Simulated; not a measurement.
# AlGeF+ (doublet): trial inputs and their diagnosis

3 inputs are run for AlGeF+ (doublet) as typed; the log has to tell whether the result can be used and what must change.

Method: the settings change from run to run; program: unnamed code, Gaussian basis.

37 further runs of the same task are left out: 10 for a known fault of the program, 13 that didn't finish, 14 set aside as unsound or not needed. Runs told in other sessions of the task aren't counted.

**1. What is computed**

The geometry is a PBE0/def2-TZVP stationary point (not a proven minimum) of the parent state, kept for this charge and spin. No spin-orbit coupling is included. The filled d shell of Ge may be among the frozen orbitals whatever the setting's name suggests.

3 atoms, charge 1, spin multiplicity 2.

Atoms are counted from 1 here; the program's logs count them from 0.

Bond lengths: F1–Al2 1.648 Å, Al2–Ge3 2.413 Å. Angles: F1–Al2–Ge3 180.0°.

As a file:

```xyz
3

F     0.0000    0.0000   -1.9031
Al    0.0000    0.0000   -0.2549
Ge    0.0000    0.0000    2.1580
```

**2. Input 1**

in.yaml

```yaml
crystal:
  periodic: [false, false, false]
  atoms:
    - {symbol: F, position_ang: [0.000000, 0.000000, -1.903100]}
    - {symbol: Al, position_ang: [0.000000, 0.000000, -0.254900]}
    - {symbol: Ge, position_ang: [0.000000, 0.000000, 2.158000]}
basis:
  gaussian: {orbitals: cc-pVDZ, point_charges: [{charge: 0.50, position_ang: [4.034, 0.027, -0.685]}]}
total_charge: 1
magnetization: {spin_polarized: false, initial_magnetization: 1}
correlation: {method: ccsd_t, frozen_orbitals: {F: 9}}
```

Command:

```bash
$ dft run in.yaml --threads 1 --pin off --events-out ev --progress --plain --max-ram 2393MiB
```

The program printed:

```text
Functional definition: HF
  name "HF"
  cite "Fock, Z. Phys. 61, 126 (1930) doi:10.1007/BF01340294"
  parent pbe
  exchange = exact_x
  correlation = 0
Error: "frozen_orbitals" has no count for Al
```

Run time: 0.06 s. Hardware: 1 thread of Arm Neoverse N1, shared host.

Diagnosis: The run was refused. The frozen-orbital counts are incomplete or too large. To mend it, leave frozen_orbitals out, or give each element a count that its core has.

**3. Input 2**

in.yaml

```yaml
crystal:
  periodic: [false, false, false]
  atoms:
    - {symbol: F, position_ang: [0.000000, 0.000000, -1.903100]}
    - {symbol: Al, position_ang: [0.000000, 0.000000, -0.254900]}
    - {symbol: Ge, position_ang: [0.000000, 0.000000, 2.158000]}
basis:
  gaussian: {orbitals: STO-3G, fitting: {mean_field: def2-universal-jkfit}}
total_charge: 1
magnetization: {spin_polarized: false, initial_magnetization: 1}
correlation: {active_space: {window: {electrons: 7, orbitals: 2}}}
scf: {omitted_lower_state_checks: [cluster_reference]}
```

Same command.

The program printed:

```text
Functional definition: HF
  name "HF"
  cite "Fock, Z. Phys. 61, 126 (1930) doi:10.1007/BF01340294"
  parent pbe
  exchange = exact_x
  correlation = 0
these checks for a lower state are left out or cut short: cluster_reference
471 factors; integrals over basis functions are off by at most 1.6e-2 eV
mean field evaluation 1: about -64992.5164 eV, gradient 2.9e1 eV
mean field evaluation 2: about -64993.1316 eV, gradient 3.0e1 eV
mean field evaluation 4: about -64998.0174 eV, gradient 9.6e-1 eV
mean field evaluation 8: about -64998.0278 eV, gradient 2.2e-6 eV
mean field -64998.02779520 eV, -2388.6334642280 hartree, gradient 2.2e-6 eV, S^2 0.750000; 2 other end points of the search recorded, 0 dependent functions left out
reference -64998.02779520 eV, -2388.6334642280 hartree; 27, 26 occupied and 5, 6 virtual orbitals, 471 factors
Error: 7 electrons in 2 orbitals form no window around the highest filled level of the reference
```

Wall time 0.67 s (1 thread of Arm Neoverse N1, shared host).

**Diagnosis.** The run stopped with an error. The active window can't be built from these electrons and orbitals. Cure: choose counts that fit the spin, the electrons and the basis.

**4. Input 3**

in.yaml

```yaml
crystal:
  periodic: [false, false, false]
  atoms:
    - {symbol: F, position_ang: [0.000000, 0.000000, -1.903100]}
    - {symbol: Al, position_ang: [0.000000, 0.000000, -0.254900]}
    - {symbol: Ge, position_ang: [0.000000, 0.000000, 2.158000]}
basis:
  gaussian: {orbitals: cc-pVDZ}
total_charge: 1
magnetization: {spin_polarized: false, initial_magnetization: 1}
correlation: {method: sc_nevpt2, electrons: outside_noble_gas}
```

Same command.

The program printed:

```text
Error: this correlation method needs an active space: name one as the reference
```

Run time: 0.03 s. Hardware: 1 thread of Arm Neoverse N1, shared host.

Diagnosis: The run was refused. This method needs an active space and has none. Cure: add an active_space block.

**5. Summary**

```
input                    level                ended                                                               cause    time
    1  CCSD(T) on ROHF/cc-pVDZ              refused               the frozen-orbital counts are incomplete or too large  0.06 s
    2       CASSCF(7,2)/STO-3G  stopped by an error  the active window can't be built from these electrons and orbitals  0.67 s
    3      'sc_nevpt2'/cc-pVDZ              refused                      this method needs an active space and has none  0.03 s
```

2 refused, 1 stopped by an error.
